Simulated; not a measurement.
**Sc2Ge3: what a guessed cell relaxes into**

The task: take a trial cell of Sc2Ge3 to zero force and stress.

Program: an electronic-structure code. Level of theory: DFT PBE, scalar-relativistic, plane waves, PAW. These are calculated values, not measurements.

2 further runs of the same task are left out: 1 that didn't finish, 1 set aside as unsound or not needed.

## (1) The system as given

Symmetry: Pm-3m, No. 221, cubic system. The conventional cell has a = 4.565 Å, b = 4.565 Å, c = 4.565 Å, α = 90.00°, β = 90.00°, γ = 90.00°. Sc (site symmetry m-3m) is surrounded by 12 Ge at 3.23 Å. Sc (site symmetry m-3m) is surrounded by 6 Ge at 2.28 Å. Ge (site symmetry 4/mmm) is surrounded by 2 Sc at 2.28 Å.

Coordinates:

```cif
data_structure
_symmetry_space_group_name_H-M 'Pm-3m'
_symmetry_Int_Tables_number 221
_cell_length_a 4.5645
_cell_length_b 4.5645
_cell_length_c 4.5645
_cell_angle_alpha 90.000
_cell_angle_beta 90.000
_cell_angle_gamma 90.000
_cell_volume 95.10
loop_
_atom_site_label
_atom_site_type_symbol
_atom_site_symmetry_multiplicity
_atom_site_Wyckoff_symbol
_atom_site_fract_x
_atom_site_fract_y
_atom_site_fract_z
_atom_site_occupancy
Sc1 Sc 1 b 0.50000 0.50000 0.50000 1
Sc2 Sc 1 a 0.00000 0.00000 0.00000 1
Ge1 Ge 3 d 0.50000 0.00000 0.00000 1
```

A structure generator made this guess: species swapped into a database cell of Tl2F3 (Pm-3m, No. 221), with Sc on the Tl sites and Ge on the F sites. The dimensions are guesses.

## (2) The guess as it stands, on a coarse mesh

input.yaml reads:

```yaml
crystal:
  lattice:
    - [4.56454676, 0.0, 0.0]
    - [0.0, 4.56454676, 0.0]
    - [0.0, 0.0, 4.56454676]
  atoms:
    - { symbol: Sc, position: [0.5, 0.5, 0.5] }
    - { symbol: Sc, position: [0.0, 0.0, 0.0] }
    - { symbol: Ge, position: [0.5, 0.0, 0.0] }
    - { symbol: Ge, position: [0.0, 0.5, 0.0] }
    - { symbol: Ge, position: [0.0, 0.0, 0.5] }
basis:
  ecutwfc: 420
kpoints:
  mp_grid: { grid: [4, 4, 4] }
hamiltonian:
  xc: pbe
scf:
  occupations: { method: gaussian, width: 0.1 }
  lower_state_search: "off"
output:
  forces: true
  stress: true
  eigenvalues: true
```

Started as:

```
dft run input.yaml --threads 1 --pin off --max-ram 2048MiB --backend cpu --events-out ev --progress --plain --runs-dir out
```

The log of the run (excerpt; [...] marks lines left out):

```text
[...]
SCF converged after 7 iterations
Free energy (F): -17153.882925 eV
[...]
E sigma→0 (E₀):  -17153.872841 eV
Entropy (-TS):   -0.020167 eV (-4.033 meV/atom)
Fermi energy:    11.796691 eV
[...]
--- Forces (eV/Å), atoms counted from 1 ---
  atom   1  Sc    -0.00000000    -0.00000000    -0.00000000
  atom   2  Sc    -0.00000000     0.00000000     0.00000000
  atom   3  Ge     0.00000000    -0.00000000     0.00000000
  atom   4  Ge     0.00000000    -0.00000000    -0.00000000
  atom   5  Ge     0.00000000     0.00000000     0.00000000
[...]
--- Stress (GPa, compression-positive) ---
       21.317772       0.000000       0.000000
       -0.000000      21.317772       0.000000
        0.000000       0.000000      21.317772
  P = ⅓ Tr σ = 21.3178 GPa (213.178 kbar)
--- Band table (eV; the first three rows and the last of 10) ---
[...]
```

Run time: 4.4 s. Hardware: 1 thread of Arm Neoverse N1, shared host; peak memory 0.35 GiB.

Read-out: pressure 21.3 GPa, largest force 0.00 eV/Å, gap on this mesh none (metal). A guess like this is first relaxed loosely on the coarse mesh.

## (3) Rough relaxation on the coarse mesh

input.yaml, as its differences from that of step 2:

```diff
@@ -24 +24,6 @@
   eigenvalues: true
+relax:
+  adjacent_minimum: "off"
+  f_tol: 0.04
+  max_steps: 70
+  cell: { stress_tol: 0.4 }
```

Started as:

```
dft run input.yaml --threads 1 --pin off --max-ram 2048MiB --backend cpu --events-out ev --progress --plain --runs-dir out
```

The log of the run:

```text
Warning: RAYON_NUM_THREADS=1 ignored (pool sized by the plan → 1); use --threads N
Engine: dft, aarch64-unknown-linux-gnu
Pseudopotentials: kind: paw
Pseudopotential: Sc, paw, valence charge 11, recommended cutoff 420 eV (normal), Sc.paw
Pseudopotential: Ge, paw, valence charge 14, recommended cutoff 420 eV (normal), Ge.paw
Functional definition: PBE
  parameter kappa = 0.804
  parameter beta = 0.06672455060314922
  exchange = pbe_x(kappa = kappa, mu = beta*pi^2/3)
  correlation = pbe_c(beta = beta)
Crystal: 5 atoms, lattice volume = 95.103 Å³
Basis set: ecut = 420 eV, 1863 PW (Γ), exchange–correlation on 64×64×64 points (8 copies of the dense FFT grid, shifted against one another)
Bands: 39, of which v1, the nominal top of the filled ones, is band 32 counted from 1 (31 counted from 0)
Symmetry: 48 space group operations
Space group: Pm-3m (ITA 221), of the structure as read, at distance tolerance 4.6e-5 Å
k-points: 10 of 64
Non-local potential: Sc, projectors of the file, l = 0: 3, l = 1: 2, l = 2: 3, l = 3: 1
Non-local potential: Ge, projectors of the file, l = 0: 2, l = 1: 2, l = 2: 3, l = 3: 1
PAW form: soft (Blöchl's): semilocal exchange-correlation on the pseudo side does not see the compensation charge
PAW one-centre angular grid: Sc, 590 points (default); XC on 64 Gauss nodes
PAW one-centre angular grid: Ge, 590 points (default); XC on 64 Gauss nodes
Initial density: superposition of atomic densities (neutral atoms: chi_scale 0, normalization atom), corrected by the library's trained network
Initial wavefunctions: pseudopotential atomic-orbital guess
Functional: x = pbe(κ = 0.804, μ = 0.2195149727645171), c = pbe(β = 0.06672455060314922)
SCF iter   1: F=—  HF=-17153.886867 eV  |F-HF|=—  |Δ(HF+E_count)|=         —  Δρ=3.86e-3  dr2=3.17e-2  ethr=1.77e-3  ⟨swp⟩=5.3  Hψ=1544  notcnv=0
preconditioner: auto → Kerker (q_TF=auto, 2.554 Å⁻¹)  [metal: Δε(μ)=0.070 eV  Ē_g=19.524 eV  σ=0.100 eV  W_gap=0.38  n_scr=26 (ndim 8)  ℏωp=28.0 eV  f_vac=0.000  D(μ)=4.14/eV (n_scr^D=32)]
SCF iter   2: F=—  HF=-17153.884118 eV  |F-HF|=—  |Δ(HF+E_count)|=   2.75e-3  Δρ=2.29e-3  dr2=1.18e-2  ethr=4.95e-5  ⟨swp⟩=1.0  Hψ=470  notcnv=0
SCF iter   3: F=—  HF=-17153.882925 eV  |F-HF|=—  |Δ(HF+E_count)|=   1.19e-3  Δρ=4.21e-4  dr2=1.84e-4  ethr=1.85e-5  ⟨swp⟩=2.0  Hψ=446  notcnv=0
SCF iter   4: F=—  HF=-17153.882890 eV  |F-HF|=—  |Δ(HF+E_count)|=   3.52e-5  Δρ=2.36e-4  dr2=5.80e-5  ethr=2.87e-7  ⟨swp⟩=2.0  Hψ=616  notcnv=0
SCF iter   5: F=—  HF=-17153.882923 eV  |F-HF|=—  |Δ(HF+E_count)|=   3.33e-5  Δρ=9.85e-5  dr2=1.29e-5  ethr=9.07e-8  ⟨swp⟩=2.0  Hψ=571  notcnv=0
SCF iter   6: F=—  HF=-17153.882925 eV  |F-HF|=—  |Δ(HF+E_count)|=   1.54e-6  Δρ=2.52e-5  dr2=7.13e-7  ethr=2.01e-8  ⟨swp⟩=2.0  Hψ=441  notcnv=0
SCF iter   7: F=-17153.882925 eV  HF=-17153.882925 eV  |F-HF|=1.37e-8  |Δ(HF+E_count)|=   1.74e-7  Δρ=5.58e-6  dr2=2.30e-8  ethr=1.56e-10  ⟨swp⟩=7.3  Hψ=1361  notcnv=0
SCF 1 converged in 7 iterations: F = -17153.882925 eV  dr2 = 2.30e-8
relax step   1: F+E_penalty+E_count = -17153.88292473 eV  Δ(F+E_penalty+E_count) = +0.000e0 eV  max|allowed force component| = 2.411e-29 eV/Å  Δτ_max = 0.0000 Å  P = +21.318 GPa  Ω = 95.103 Å³  (7 SCF iters, dr2 threshold 1.00e-7 eV, accepted)
Crystal: 5 atoms, lattice volume = 109.701 Å³
Basis set: ecut = 420 eV, 2103 PW (Γ), exchange–correlation on 64×64×64 points (8 copies of the dense FFT grid, shifted against one another)
Initial density: handed on by an earlier stage of this run
Initial wavefunctions: those handed on with the density
iter 1 solved again at ethr=1.96e-3 eV; its pass at ethr=3.10e-3 eV (dr2=1.26e0 eV) is discarded
SCF iter   1: F=—  HF=-17155.324304 eV  |F-HF|=—  |Δ(HF+E_count)|=         —  Δρ=1.93e-2  dr2=1.26e0  ethr=1.96e-3  ⟨swp⟩=1.0  Hψ=1872  notcnv=0
preconditioner: auto → Kerker (q_TF=auto, 2.494 Å⁻¹)  [metal: Δε(μ)=0.032 eV  Ē_g=5.142 eV  σ=0.100 eV  W_gap=0.18  n_scr=26 (ndim 8)  ℏωp=15.0 eV  f_vac=0.000  D(μ)=4.12/eV (n_scr^D=26)]
SCF iter   2: F=—  HF=-17155.169302 eV  |F-HF|=—  |Δ(HF+E_count)|=   1.55e-1  Δρ=9.04e-3  dr2=3.38e-1  ethr=1.96e-3  ⟨swp⟩=2.3  Hψ=477  notcnv=0
preconditioner: auto → Resta (q_TF=auto, 2.494 Å⁻¹)  ε∞=2.9  [insulator: Δε(μ)=0.500 eV  Ē_g=18.002 eV  σ=0.100 eV  W_gap=0.62  n_scr=26 (ndim 8)  ℏωp=24.6 eV  f_vac=0.000  D(μ)=4.55/eV (n_scr^D=32)  ε∞_Penn≈2.9]
SCF iter   3: F=—  HF=-17155.121106 eV  |F-HF|=—  |Δ(HF+E_count)|=   4.82e-2  Δρ=1.87e-3  dr2=3.20e-3  ethr=5.28e-4  ⟨swp⟩=2.2  Hψ=546  notcnv=0  defer=2
SCF iter   4: F=—  HF=-17155.121077 eV  |F-HF|=—  |Δ(HF+E_count)|=   2.92e-5  Δρ=7.10e-4  dr2=3.88e-4  ethr=5.00e-6  ⟨swp⟩=2.0  Hψ=669  notcnv=0  defer=2
SCF iter   5: F=—  HF=-17155.120759 eV  |F-HF|=—  |Δ(HF+E_count)|=   3.18e-4  Δρ=2.46e-4  dr2=8.51e-5  ethr=6.07e-7  ⟨swp⟩=2.0  Hψ=630  notcnv=0  defer=2
SCF iter   6: F=—  HF=-17155.120931 eV  |F-HF|=—  |Δ(HF+E_count)|=   1.72e-4  Δρ=5.09e-5  dr2=6.40e-6  ethr=1.33e-7  ⟨swp⟩=2.0  Hψ=472  notcnv=0  defer=2
SCF iter   7: F=-17155.120931 eV  HF=-17155.120931 eV  |F-HF|=1.45e-7  |Δ(HF+E_count)|=   2.28e-7  Δρ=1.15e-5  dr2=2.42e-7  ethr=7.81e-10  ⟨swp⟩=5.1  Hψ=1578  notcnv=0
SCF 2 converged in 7 iterations: F = -17155.120931 eV  dr2 = 2.42e-7
relax step   2: F+E_penalty+E_count = -17155.12093060 eV  Δ(F+E_penalty+E_count) = -1.238e0 eV  max|allowed force component| = 1.545e-29 eV/Å  Δτ_max = 0.0000 Å  P = +7.369 GPa  Ω = 109.701 Å³  energy of the carried Pulay correction = -2.953e-3 eV  (7 SCF iters, dr2 threshold 5.00e-7 eV, accepted)
Crystal: 5 atoms, lattice volume = 119.354 Å³
Basis set: ecut = 420 eV, 2325 PW (Γ), exchange–correlation on 64×64×64 points (8 copies of the dense FFT grid, shifted against one another)
iter 1 solved again at ethr=7.02e-4 eV; its pass at ethr=3.10e-3 eV (dr2=4.49e-1 eV) is discarded
SCF iter   1: F=—  HF=-17155.444462 eV  |F-HF|=—  |Δ(HF+E_count)|=         —  Δρ=1.08e-2  dr2=4.51e-1  ethr=7.02e-4  ⟨swp⟩=1.0  Hψ=1859  notcnv=0
preconditioner: auto → Resta (q_TF=auto, 2.459 Å⁻¹)  ε∞=9.5  [insulator: Δε(μ)=0.458 eV  Ē_g=4.942 eV  σ=0.100 eV  W_gap=0.60  n_scr=26 (ndim 8)  ℏωp=14.4 eV  f_vac=0.000  D(μ)=4.67/eV (n_scr^D=32)  ε∞_Penn≈9.5]
SCF iter   2: F=—  HF=-17155.389542 eV  |F-HF|=—  |Δ(HF+E_count)|=   5.49e-2  Δρ=3.76e-3  dr2=6.28e-2  ethr=7.02e-4  ⟨swp⟩=2.2  Hψ=482  notcnv=0
preconditioner: auto → Kerker (q_TF=auto, 2.459 Å⁻¹)  [metal: Δε(μ)=0.011 eV  Ē_g=4.946 eV  σ=0.100 eV  W_gap=0.06  n_scr=26 (ndim 8)  ℏωp=14.4 eV  f_vac=0.000  D(μ)=3.93/eV (n_scr^D=26)]
SCF iter   3: F=—  HF=-17155.381584 eV  |F-HF|=—  |Δ(HF+E_count)|=   7.96e-3  Δρ=9.78e-4  dr2=1.37e-3  ethr=9.81e-5  ⟨swp⟩=2.0  Hψ=528  notcnv=0  defer=1
SCF iter   4: F=—  HF=-17155.381549 eV  |F-HF|=—  |Δ(HF+E_count)|=   3.49e-5  Δρ=3.70e-4  dr2=2.05e-4  ethr=2.14e-6  ⟨swp⟩=2.0  Hψ=701  notcnv=0  defer=1
SCF iter   5: F=—  HF=-17155.381800 eV  |F-HF|=—  |Δ(HF+E_count)|=   2.50e-4  Δρ=1.62e-4  dr2=4.55e-5  ethr=3.20e-7  ⟨swp⟩=2.0  Hψ=596  notcnv=0  defer=1
SCF iter   6: F=—  HF=-17155.381812 eV  |F-HF|=—  |Δ(HF+E_count)|=   1.19e-5  Δρ=5.33e-5  dr2=3.67e-6  ethr=7.11e-8  ⟨swp⟩=2.0  Hψ=627  notcnv=0  defer=1
SCF iter   7: F=-17155.381810 eV  HF=-17155.381810 eV  |F-HF|=6.44e-8  |Δ(HF+E_count)|=   1.34e-6  Δρ=1.37e-5  dr2=2.58e-7  ethr=7.81e-10  ⟨swp⟩=6.9  Hψ=1651  notcnv=0
SCF 3 converged in 7 iterations: F = -17155.381810 eV  dr2 = 2.58e-7
relax step   3: F+E_penalty+E_count = -17155.38181028 eV  Δ(F+E_penalty+E_count) = -2.609e-1 eV  max|allowed force component| = 2.660e-29 eV/Å  Δτ_max = 0.0000 Å  P = +1.658 GPa  Ω = 119.354 Å³  energy of the carried Pulay correction = -4.687e-3 eV  (7 SCF iters, dr2 threshold 5.00e-7 eV, accepted)
Crystal: 5 atoms, lattice volume = 123.469 Å³
Basis set: ecut = 420 eV, 2469 PW (Γ), exchange–correlation on 64×64×64 points (8 copies of the dense FFT grid, shifted against one another)
iter 1 solved again at ethr=1.14e-4 eV; its pass at ethr=3.10e-3 eV (dr2=7.27e-2 eV) is discarded
SCF iter   1: F=—  HF=-17155.407702 eV  |F-HF|=—  |Δ(HF+E_count)|=         —  Δρ=4.22e-3  dr2=7.28e-2  ethr=1.14e-4  ⟨swp⟩=1.0  Hψ=1861  notcnv=0
preconditioner: auto → Kerker (q_TF=auto, 2.445 Å⁻¹)  [metal: Δε(μ)=0.094 eV  Ē_g=4.788 eV  σ=0.100 eV  W_gap=0.41  n_scr=26 (ndim 8)  ℏωp=14.2 eV  f_vac=0.000  D(μ)=3.51/eV (n_scr^D=26)]
SCF iter   2: F=—  HF=-17155.399937 eV  |F-HF|=—  |Δ(HF+E_count)|=   7.76e-3  Δρ=1.83e-3  dr2=1.66e-2  ethr=1.14e-4  ⟨swp⟩=2.0  Hψ=445  notcnv=0
SCF iter   3: F=—  HF=-17155.397753 eV  |F-HF|=—  |Δ(HF+E_count)|=   2.18e-3  Δρ=3.82e-4  dr2=3.84e-4  ethr=2.60e-5  ⟨swp⟩=2.0  Hψ=488  notcnv=0  defer=1
SCF iter   4: F=—  HF=-17155.398221 eV  |F-HF|=—  |Δ(HF+E_count)|=   4.68e-4  Δρ=1.81e-4  dr2=4.83e-5  ethr=5.99e-7  ⟨swp⟩=2.0  Hψ=630  notcnv=0  defer=1
SCF iter   5: F=—  HF=-17155.398190 eV  |F-HF|=—  |Δ(HF+E_count)|=   3.06e-5  Δρ=7.79e-5  dr2=1.18e-5  ethr=7.55e-8  ⟨swp⟩=2.0  Hψ=624  notcnv=0  defer=1
SCF iter   6: F=—  HF=-17155.398192 eV  |F-HF|=—  |Δ(HF+E_count)|=   1.50e-6  Δρ=2.29e-5  dr2=6.40e-7  ethr=1.85e-8  ⟨swp⟩=2.0  Hψ=684  notcnv=0  defer=1
SCF iter   7: F=-17155.398192 eV  HF=-17155.398192 eV  |F-HF|=1.75e-8  |Δ(HF+E_count)|=   2.42e-8  Δρ=7.20e-6  dr2=6.11e-8  ethr=7.81e-10  ⟨swp⟩=5.8  Hψ=1525  notcnv=0
SCF 4 converged in 7 iterations: F = -17155.398192 eV  dr2 = 6.11e-8
relax step   4: F+E_penalty+E_count = -17155.39819166 eV  Δ(F+E_penalty+E_count) = -1.638e-2 eV  max|allowed force component| = 6.456e-30 eV/Å  Δτ_max = 0.0000 Å  P = -0.290 GPa  Ω = 123.469 Å³  energy of the carried Pulay correction = -5.381e-3 eV  (7 SCF iters, dr2 threshold 5.00e-7 eV, accepted)
Basis set: ecut = 420 eV, 2469 PW (Γ), exchange–correlation on 72×72×72 points (8 copies of the dense FFT grid, shifted against one another)
Initial wavefunctions: pseudopotential atomic-orbital guess (no wavefunctions were taken with the density)
iter 1 solved again at ethr=1.15e-6 eV; its pass at ethr=3.10e-3 eV (dr2=7.36e-4 eV) is discarded
SCF iter   1: F=—  HF=-17155.292508 eV  |F-HF|=—  |Δ(HF+E_count)|=         —  Δρ=4.14e-3  dr2=8.20e-4  ethr=1.15e-6  ⟨swp⟩=2.3  Hψ=2201  notcnv=0
preconditioner: auto → Kerker (q_TF=auto, 2.445 Å⁻¹)  [metal: Δε(μ)=0.136 eV  Ē_g=4.808 eV  σ=0.100 eV  W_gap=0.48  n_scr=26 (ndim 8)  ℏωp=14.2 eV  f_vac=0.000  D(μ)=2.84/eV (n_scr^D=18)]
SCF iter   2: F=—  HF=-17155.389019 eV  |F-HF|=—  |Δ(HF+E_count)|=   9.65e-2  Δρ=2.11e-3  dr2=1.59e-4  ethr=1.15e-6  ⟨swp⟩=2.1  Hψ=638  notcnv=0
SCF iter   3: F=—  HF=-17155.415961 eV  |F-HF|=—  |Δ(HF+E_count)|=   2.69e-2  Δρ=7.64e-4  dr2=3.93e-5  ethr=2.48e-7  ⟨swp⟩=2.1  Hψ=504  notcnv=0
SCF iter   4: F=—  HF=-17155.419844 eV  |F-HF|=—  |Δ(HF+E_count)|=   3.88e-3  Δρ=5.86e-5  dr2=4.93e-6  ethr=6.14e-8  ⟨swp⟩=3.0  Hψ=697  notcnv=0
SCF iter   5: F=—  HF=-17155.419852 eV  |F-HF|=—  |Δ(HF+E_count)|=   8.34e-6  Δρ=1.86e-5  dr2=1.10e-6  ethr=7.70e-9  ⟨swp⟩=2.0  Hψ=629  notcnv=0
SCF iter   6: F=—  HF=-17155.419852 eV  |F-HF|=—  |Δ(HF+E_count)|=   1.46e-7  Δρ=7.98e-6  dr2=1.89e-7  ethr=1.71e-9  ⟨swp⟩=2.0  Hψ=439  notcnv=0
SCF iter   7: F=—  HF=-17155.419852 eV  |F-HF|=—  |Δ(HF+E_count)|=   1.05e-8  Δρ=2.07e-6  dr2=6.24e-9  ethr=2.95e-10  ⟨swp⟩=2.1  Hψ=673  notcnv=0
SCF iter   8: F=-17155.419852 eV  HF=-17155.419852 eV  |F-HF|=2.44e-10  |Δ(HF+E_count)|=   6.02e-9  Δρ=4.53e-7  dr2=4.67e-10  ethr=5.00e-12  ⟨swp⟩=4.0  Hψ=1159  notcnv=0
SCF 5 converged in 8 iterations: F = -17155.419852 eV  dr2 = 4.67e-10
relax step   5: F+E_penalty+E_count = -17155.41985200 eV  Δ(F+E_penalty+E_count) = -2.166e-2 eV  max|allowed force component| = 1.705e-29 eV/Å  Δτ_max = 0.0000 Å  P = +0.085 GPa  Ω = 123.469 Å³  stress off target by 8.49e-2 GPa  SCF on the basis re-selected at this cell (its energy is not comparable with the rows above)  (8 SCF iters)
basis re-selected at this cell: Δ(F+E_penalty+E_count) = -2.166e-2 eV, ΔP = +0.375 GPa vs the last step (what re-selecting the basis moved, of the pressure what is left beyond the Pulay correction that the steps carried, after the strain that the cell walked since its last selection, with what the two solves' SCF thresholds leave and, on support functions, any second-order correction that the steps lacked; it is no measure of the basis error at this ecutwfc). The dense FFT grid was sized anew with the basis: this SCF ran on 36×36×36 points, the steps before it on 32×32×32, so part of this shift can come from that change (see relax.cell in the input reference). This SCF's stress stands 8.49e-2 GPa from its target on what of the cell is left free (relax.cell.stress_tol is 4.00e-1 GPa) and its largest allowed force component is 1.70e-29 eV/Å (relax.f_tol is 4.00e-2 eV/Å): within both
SCF converged after 8 iterations
Free energy (F): -17155.419852 eV
Harris-Foulkes:  -17155.419852 eV  (|F-HF|=2.44e-10)
Internal energy: -17155.405440 eV  (E = F + TS)
E sigma→0 (E₀):  -17155.412646 eV
Entropy (-TS):   -0.014412 eV (-2.882 meV/atom)
Fermi energy:    8.235007 eV
--- Per-component energies (eV) ---
  E_band       = -814.041645
  E_kinetic    = 853.708501
  E_local      = -9413.095322  (includes V_loc(G=0)·N_el)
  E_nonlocal   = 1414.787758
  E_hartree    = 3968.554886
  E_xc         = -434.353382
  E_vxc        = -450.393363  (∫ρ·V_xc dr)
  E_paw        = -7962.476561  (= ΣΔE_a)
  E_vpaw       = -1156.158536  (= ΣTr[D̂ρ^β])
  E_aug_tail   = 0.000826  (compensation charges beyond the density's cutoff)
  E_ewald      = -5582.532145
  E_smearing   = -0.014412  (= −TS)
  E_closure    = 0.000000  (closes the sum)
  Σ components = -17155.419852   (vs F -17155.419852, Δ=0.00e0)
--- Forces (eV/Å), atoms counted from 1 ---
  atom   1  Sc     0.00000000     0.00000000     0.00000000
  atom   2  Sc    -0.00000000    -0.00000000    -0.00000000
  atom   3  Ge     0.00000000     0.00000000     0.00000000
  atom   4  Ge     0.00000000     0.00000000    -0.00000000
  atom   5  Ge     0.00000000     0.00000000     0.00000000
  max |Σ_I F_I| component: 2.87e-29 eV/Å
--- Stress (GPa, compression-positive) ---
        0.084943      -0.000000      -0.000000
       -0.000000       0.084943      -0.000000
       -0.000000      -0.000000       0.084943
  P = ⅓ Tr σ = 0.0849 GPa (0.849 kbar)
--- Band table (eV; the first three rows and the last of 10) ---
  k-point 0: bands = ["-43.2077", "-39.9329", "-21.7656", "-21.7656", "-21.7656", "-18.7532", "-18.7532", "-18.7532", "-16.1270", "-16.1270", "-16.1265", "-16.1265", "-16.1265", "-16.1109", "-16.1075", "-16.1075", "-16.1074", "-16.1005", "-16.1005", "-16.1005", "-16.0675", "-16.0675", "-16.0675", "-1.7267", "1.0481", "1.0481", "5.8912", "5.8912", "5.8912", "8.4299", "8.4299", "8.4299", "8.4993", "8.4993", "9.2146", "9.5487", "9.5487", "9.5487", "10.1743"]
  k-point 1: bands = ["-43.2077", "-39.9325", "-21.7663", "-21.7655", "-21.7655", "-18.7895", "-18.7547", "-18.7547", "-16.1268", "-16.1262", "-16.1262", "-16.1262", "-16.1249", "-16.1129", "-16.1075", "-16.1074", "-16.1008", "-16.0946", "-16.0946", "-16.0710", "-16.0710", "-16.0675", "-16.0662", "-1.4184", "0.7123", "1.1150", "5.8269", "6.0435", "6.0435", "7.5800", "7.6702", "7.6702", "8.5242", "8.6634", "8.7857", "9.4462", "9.4462", "10.0540", "10.2529"]
  k-point 2: bands = ["-43.2077", "-39.9321", "-21.7669", "-21.7655", "-21.7655", "-18.8247", "-18.7563", "-18.7563", "-16.1266", "-16.1259", "-16.1259", "-16.1258", "-16.1216", "-16.1160", "-16.1074", "-16.1073", "-16.1012", "-16.0843", "-16.0843", "-16.0788", "-16.0788", "-16.0675", "-16.0259", "-0.9149", "0.1478", "1.1862", "6.3451", "6.3451", "6.6669", "6.8434", "6.9847", "6.9847", "7.0299", "8.6362", "8.9035", "9.3266", "9.3266", "9.9155", "10.5682"]
  k-point 9: bands = ["-43.2076", "-39.9307", "-21.7666", "-21.7666", "-21.7666", "-18.8306", "-18.8306", "-18.8306", "-16.1326", "-16.1234", "-16.1234", "-16.1234", "-16.1226", "-16.1226", "-16.0850", "-16.0850", "-16.0850", "-16.0777", "-16.0777", "-16.0777", "-16.0185", "-16.0185", "-16.0185", "0.6684", "0.6684", "0.6684", "4.4703", "4.8523", "4.8523", "4.8523", "7.4295", "7.4295", "8.3555", "8.9305", "8.9305", "8.9857", "8.9857", "8.9857", "11.8710"]
--- Relaxed structure (4 steps of the walk, 4 accepted, 1 SCFs on fresh bases) ---
  F+E_penalty+E_count = -17155.41985200 eV   max|allowed force component| = 1.705e-29 eV/Å   (the final SCF, on the basis selected at the relaxed cell)
  cell:  # Å, volume = 123.4691 Å³
    - [4.979504254659732, -3.097537327222804e-33, 5.135813185032629e-34]
    - [-5.296307347064898e-34, 4.979504254659732, 2.5679065925163143e-34]
    - [5.135813185032629e-34, 2.5679065925163143e-34, 4.979504254659732]
  atoms:
    - { symbol: Sc, position: [0.5, 0.5, 0.5] }
    - { symbol: Sc, position: [1.7932124905618029e-35, 2.2470095239812272e-36, 2.812882338076656e-36] }
    - { symbol: Ge, position: [0.5, -1.4888498312969373e-36, -1.1427334498582296e-36] }
    - { symbol: Ge, position: [2.320627928920237e-35, 0.5, -1.1427334498614262e-36] }
    - { symbol: Ge, position: [1.969017636660055e-35, 2.1975643249368292e-38, 0.5] }
```

Run time: 27 s. Hardware: 1 thread of Arm Neoverse N1, shared host; peak memory 0.39 GiB.

Step by step:

| step | energy from step 1 (eV/cell) | largest force component (eV/Å) | pressure (GPa) | volume (Å³) |
| --- | --- | --- | --- | --- |
| 1 | 0.0000 | 0.0000 | 21.32 | 95.10 |
| 2 | -1.2380 | 0.0000 | 7.37 | 109.70 |
| 3 | -1.4989 | 0.0000 | 1.66 | 119.35 |
| 4 | -1.5153 | 0.0000 | -0.29 | 123.47 |
| 5 | -1.5369 | 0.0000 | 0.08 | 123.47 |

Step 1 is the start. Step 5 repeats the geometry before it on a plane-wave basis chosen anew for that cell, so its energy need not be comparable with the rows above.

|  | before | after | change |
| --- | --- | --- | --- |
| a (Å) | 4.565 | 4.980 | +9.1 % |
| b (Å) | 4.565 | 4.980 | +9.1 % |
| c (Å) | 4.565 | 4.980 | +9.1 % |
| volume (Å³/atom) | 19.02 | 24.69 | +29.8 % |
| shortest distance (Å) | 2.282 | 2.490 | +9.1 % |
| space group (0.01 Å) | Pm-3m | Pm-3m | same |

The run keeps the 48 symmetry operations of the start, so it could not have lowered the symmetry.

(Continued in part 2 of 2.)
